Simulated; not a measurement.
# C2H6O2Si: single points with varied inputs, part 2 of 2

Gaussian basis; the settings change from run to run.

### 7 revPBE0/6-31G*

Options: relativity set to none.

in.yaml reads:

```yaml
crystal:
  periodic: [false, false, false]
  atoms:
    - {symbol: O, position_ang: [-1.531091, 0.975447, 0.144756]}
    - {symbol: C, position_ang: [-0.167265, 0.634405, 0.293145]}
    - {symbol: C, position_ang: [-0.029740, -0.731369, 0.998057]}
    - {symbol: O, position_ang: [0.702443, -1.514786, 0.026467]}
    - {symbol: Si, position_ang: [0.732164, -0.291271, -1.103274]}
    - {symbol: H, position_ang: [-1.596840, 1.742254, -0.428967]}
    - {symbol: H, position_ang: [0.390090, 1.421903, 0.812360]}
    - {symbol: H, position_ang: [0.532323, -0.694669, 1.934489]}
    - {symbol: H, position_ang: [-1.016782, -1.165576, 1.177108]}
    - {symbol: H, position_ang: [2.108971, 0.117142, -1.496592]}
    - {symbol: H, position_ang: [-0.059072, -0.550479, -2.337050]}
basis:
  gaussian: {orbitals: "6-31G*"}
hamiltonian: {xc: {name: revPBE0}, pseudopotentials: {relativity: none}}
output: {forces: true}
```

Command:

```
dft run in.yaml --threads 4 --pin off --events-out ev --progress --plain --max-ram 10444MiB
```

Log, cut to the lines that bear on the results:

```text
Functional definition: revPBE0
  name "revPBE0"
  cite "Zhang & Yang, Phys. Rev. Lett. 80, 890 (1998) doi:10.1103/PhysRevLett.80.890"
  cite "Adamo & Barone, J. Chem. Phys. 110, 6158 (1999) doi:10.1063/1.478522"
  cite "Perdew, Burke & Ernzerhof, Phys. Rev. Lett. 77, 3865 (1996) doi:10.1103/PhysRevLett.77.3865"
[...]
901 factors; integrals over basis functions are off by at most 1.0e-3 eV
[...]
mean field -14137.85753190 eV, -519.5566813133 hartree, gradient 2.9e-5 eV, S^2 0.000000; 0 other end points of the search recorded, 0 dependent functions left out
[...]
reference -14137.85756033 eV, -519.5566823581 hartree; 24, 24 occupied and 67, 67 virtual orbitals, 901 factors
Total energy: -14137.85756033 eV, -519.5566823581 hartree
Atom 0 at    -1.531091     0.975447     0.144756 Å, force    -0.254881    -0.217986     0.205925 eV/Å
Atom 1 at    -0.167265     0.634405     0.293145 Å, force    -0.002188     0.247129    -0.064084 eV/Å
Atom 2 at    -0.029740    -0.731369     0.998057 Å, force    -0.046303    -0.073934     0.100762 eV/Å
Atom 3 at     0.702443    -1.514786     0.026467 Å, force     0.078302    -0.545440     0.314448 eV/Å
Atom 4 at     0.732164    -0.291271    -1.103274 Å, force     0.079768     0.244667    -0.456061 eV/Å
Atom 5 at    -1.596840     1.742254    -0.428967 Å, force     0.052252     0.227956    -0.179353 eV/Å
Atom 6 at     0.390090     1.421903     0.812360 Å, force     0.070642     0.098689     0.083103 eV/Å
Atom 7 at     0.532323    -0.694669     1.934489 Å, force     0.047800    -0.005342     0.100870 eV/Å
Atom 8 at    -1.016782    -1.165576     1.177108 Å, force    -0.076189    -0.045039     0.032849 eV/Å
Atom 9 at     2.108971     0.117142    -1.496592 Å, force     0.085427     0.052675    -0.048678 eV/Å
Atom 10 at    -0.059072    -0.550479    -2.337050 Å, force    -0.034631     0.016625    -0.089780 eV/Å
Dipole moment:     0.050853     0.513415    -0.091711 e Å
```

Wall time 1.4 s (4 threads of Arm Neoverse V1, shared host).

Largest force 0.634 eV/Å, dipole 2.52 D.

### 8 B3LYP/def2-mTZVP

Options: charge +1, multiplicity 2, restricted open-shell orbitals, a point charge of 1.00 e beside it, D4 dispersion.

in.yaml, as its differences from that of step 7:

```diff
@@ -15,4 +15,6 @@
 basis:
-  gaussian: {orbitals: "6-31G*"}
-hamiltonian: {xc: {name: revPBE0}, pseudopotentials: {relativity: none}}
+  gaussian: {orbitals: def2-mTZVP, point_charges: [{charge: 1.00, position_ang: [5.601, 0.953, -0.227]}]}
+total_charge: 1
+magnetization: {spin_polarized: false, initial_magnetization: 1}
+hamiltonian: {xc: {name: B3LYP}, dispersion: d4}
 output: {forces: true}
```

The command is unchanged.

Log, cut to the lines that bear on the results:

```text
Functional definition: B3LYP
  name "B3LYP"
  cite "Stephens, Devlin, Chabalowski & Frisch, J. Phys. Chem. 98, 11623 (1994) doi:10.1021/j100096a001"
  cite "Becke, Phys. Rev. A 38, 3098 (1988) doi:10.1103/PhysRevA.38.3098"
  cite "Lee, Yang & Parr, Phys. Rev. B 37, 785 (1988) doi:10.1103/PhysRevB.37.785"
  cite "Vosko, Wilk & Nusair, Can. J. Phys. 58, 1200 (1980) doi:10.1139/p80-159"
[...]
1175 factors; integrals over basis functions are off by at most 9.5e-4 eV
[...]
mean field -14133.91245500 eV, -519.4117024114 hartree, gradient 2.3e-5 eV, S^2 0.750000; 7 other end points of the search recorded, 0 dependent functions left out
[...]
reference -14133.91270742 eV, -519.4117116877 hartree; 24, 23 occupied and 102, 103 virtual orbitals, 1175 factors
Total energy: -14134.22268018 eV, -519.4231029764 hartree
Atom 0 at    -1.531091     0.975447     0.144756 Å, force     2.185385    -1.339961    -0.166664 eV/Å
Atom 1 at    -0.167265     0.634405     0.293145 Å, force    -2.844527     0.340998     2.695543 eV/Å
Atom 2 at    -0.029740    -0.731369     0.998057 Å, force    -1.106275    -0.135567     0.187344 eV/Å
Atom 3 at     0.702443    -1.514786     0.026467 Å, force     0.347934     0.588118    -0.187747 eV/Å
Atom 4 at     0.732164    -0.291271    -1.103274 Å, force     1.340359    -1.717462    -2.475646 eV/Å
Atom 5 at    -1.596840     1.742254    -0.428967 Å, force    -0.431787     1.189109    -0.203418 eV/Å
Atom 6 at     0.390090     1.421903     0.812360 Å, force     0.342358     0.433219    -0.662271 eV/Å
Atom 7 at     0.532323    -0.694669     1.934489 Å, force     0.087852     0.194616     0.014120 eV/Å
Atom 8 at    -1.016782    -1.165576     1.177108 Å, force     0.121008    -0.086363     0.133599 eV/Å
Atom 9 at     2.108971     0.117142    -1.496592 Å, force    -0.172533     0.225086     0.315332 eV/Å
Atom 10 at    -0.059072    -0.550479    -2.337050 Å, force    -0.233992     0.284426     0.355088 eV/Å
Dipole moment:    -0.373020     0.778112    -0.056514 e Å
```

It took 8 s on 4 threads of Arm Neoverse V1, shared host; peak memory 0.43 GiB.

Largest force 3.934 eV/Å.

### 9 wB97X-V/def2-SVP

Set apart from the defaults: high accuracy.

in.yaml, as its differences from that of step 8:

```diff
@@ -15,6 +15,5 @@
 basis:
-  gaussian: {orbitals: def2-mTZVP, point_charges: [{charge: 1.00, position_ang: [5.601, 0.953, -0.227]}]}
-total_charge: 1
-magnetization: {spin_polarized: false, initial_magnetization: 1}
-hamiltonian: {xc: {name: B3LYP}, dispersion: d4}
+  gaussian: {orbitals: def2-SVP}
+hamiltonian: {xc: {name: wB97X-V}}
+accuracy: high
 output: {forces: true}
```

Launched as before.

Log, cut to the lines that bear on the results:

```text
Functional definition: wB97X-V
  name "wB97X-V"
  cite "Mardirossian & Head-Gordon, Phys. Chem. Chem. Phys. 16, 9904 (2014) doi:10.1039/C3CP54374A"
  cite "Becke, J. Chem. Phys. 107, 8554 (1997) doi:10.1063/1.475007"
  cite "Vydrov & Van Voorhis, J. Chem. Phys. 133, 244103 (2010) doi:10.1063/1.3521275"
[...]
      + integral(e_c_pw_opposite_spin*poly(b97_u_opposite, cos0, cos1)) + vv10(b, c)
2454 factors; integrals over basis functions are off by at most 4.0e-9 eV
392 factors; integrals over basis functions are off by at most 2.1e-9 eV
[...]
mean field -14132.56508142 eV, -519.3621873457 hartree, gradient 3.3e-8 eV, S^2 0.000000; 0 other end points of the search recorded, 0 dependent functions left out
[...]
reference -14132.56508125 eV, -519.3621873393 hartree; 24, 24 occupied and 80, 80 virtual orbitals, 2454 factors
Total energy: -14132.56508125 eV, -519.3621873393 hartree
[...]
Atom 1 at    -0.167265     0.634405     0.293145 Å, force    -0.261025    -0.062922    -0.143191 eV/Å
Atom 2 at    -0.029740    -0.731369     0.998057 Å, force     0.199545    -0.106260    -0.152713 eV/Å
Atom 3 at     0.702443    -1.514786     0.026467 Å, force    -0.037173    -0.427764     0.447262 eV/Å
Atom 4 at     0.732164    -0.291271    -1.103274 Å, force     0.111890     0.363177    -0.665669 eV/Å
Atom 5 at    -1.596840     1.742254    -0.428967 Å, force     0.010672     0.164891    -0.127990 eV/Å
Atom 6 at     0.390090     1.421903     0.812360 Å, force     0.227235     0.267719     0.199729 eV/Å
Atom 7 at     0.532323    -0.694669     1.934489 Å, force     0.157304     0.005263     0.343899 eV/Å
Atom 8 at    -1.016782    -1.165576     1.177108 Å, force    -0.342965    -0.095126     0.086120 eV/Å
Atom 9 at     2.108971     0.117142    -1.496592 Å, force     0.052161     0.054532    -0.007988 eV/Å
Atom 10 at    -0.059072    -0.550479    -2.337050 Å, force    -0.048236     0.016437    -0.055258 eV/Å
Dipole moment:     0.056598     0.499411    -0.097042 e Å
```

Run time: 28 s. Hardware: 4 threads of Arm Neoverse V1, shared host; peak memory 0.64 GiB.

Largest force 0.767 eV/Å, dipole 2.46 D.

### 10 B3LYP/cc-pVDZ

Options: D3(BJ) with three-body dispersion.

in.yaml, as its differences from that of step 9:

```diff
@@ -15,5 +15,3 @@
 basis:
-  gaussian: {orbitals: def2-SVP}
-hamiltonian: {xc: {name: wB97X-V}}
-accuracy: high
-output: {forces: true}
+  gaussian: {orbitals: cc-pVDZ}
+hamiltonian: {xc: {name: B3LYP}, dispersion: d3bjatm}
```

The command is unchanged.

Log, cut to the lines that bear on the results:

```text
Functional definition: B3LYP
  name "B3LYP"
  cite "Stephens, Devlin, Chabalowski & Frisch, J. Phys. Chem. 98, 11623 (1994) doi:10.1021/j100096a001"
  cite "Becke, Phys. Rev. A 38, 3098 (1988) doi:10.1103/PhysRevA.38.3098"
  cite "Lee, Yang & Parr, Phys. Rev. B 37, 785 (1988) doi:10.1103/PhysRevB.37.785"
  cite "Vosko, Wilk & Nusair, Can. J. Phys. 58, 1200 (1980) doi:10.1139/p80-159"
[...]
1250 factors; their error is unknown
[...]
mean field -14143.46610012 eV, -519.7627923939 hartree, gradient 3.0e-5 eV, S^2 0.000000; 0 other end points of the search recorded, 0 dependent functions left out
reference -14143.46633920 eV, -519.7628011796 hartree; 24, 24 occupied and 80, 80 virtual orbitals, 1250 factors
Total energy: -14143.85996009 eV, -519.7772664808 hartree
```

Wall time 1 s (4 threads of Arm Neoverse V1, shared host).

### 11 The runs in one table

| level | charge | multiplicity | geometry | functions | energy (eV) | time |
| --- | --- | --- | --- | --- | --- | --- |
| wB97X/x2c-TZVPPall | 1 | 2 | relaxed | 250 | -14154.964 | 64 s |
| SPW92/aug-pcseg-2 | 0 | 1 | relaxed | 372 | -14065.411 | 3.8 s |
| BLYP/aug-cc-pVDZ | 0 | 1 | relaxed | 173 | -14142.111 | 1.9 s |
| CCSD(T)/6-31G* | 0 | 1 | shaken | 91 | -14110.500 | 11 s |
| revPBE/cc-pVTZ-DK | -1 | 2 | relaxed | 238 | -14161.064 | 22 s |
| revPBE0/6-31G* | 0 | 1 | relaxed | 91 | -14137.858 | 1.4 s |
| B3LYP/def2-mTZVP | 1 | 2 | relaxed, point charge | 126 | -14134.223 | 8 s |
| wB97X-V/def2-SVP | 0 | 1 | relaxed | 104 | -14132.565 | 28 s |
| B3LYP/cc-pVDZ | 0 | 1 | relaxed | 104 | -14143.860 | 1 s |

### 12 What came out

What follows sums up all 2 parts.

```
                                         quantity                     value
                                             runs                         9
                                         quickest        B3LYP/cc-pVDZ, 1 s
                                          slowest  wB97X/x2c-TZVPPall, 64 s
spread of total energies, same state and geometry                   78.4 eV
                  dipole, same state and geometry            2.25 to 2.52 D
```

What this shows: wB97X/x2c-TZVPPall took 63 times as long as B3LYP/cc-pVDZ. The jobs differ in tasks and options as well as level. The totals spread over 78 eV; they can't be compared across methods or bases. At the PBE0-D4/def2-TZVP geometry and in the same state, the sound runs without point charges leave forces up to 1.98 eV/Å (BLYP/aug-cc-pVDZ). At that geometry and state the dipole changes by 12 % between the lowest and highest value.
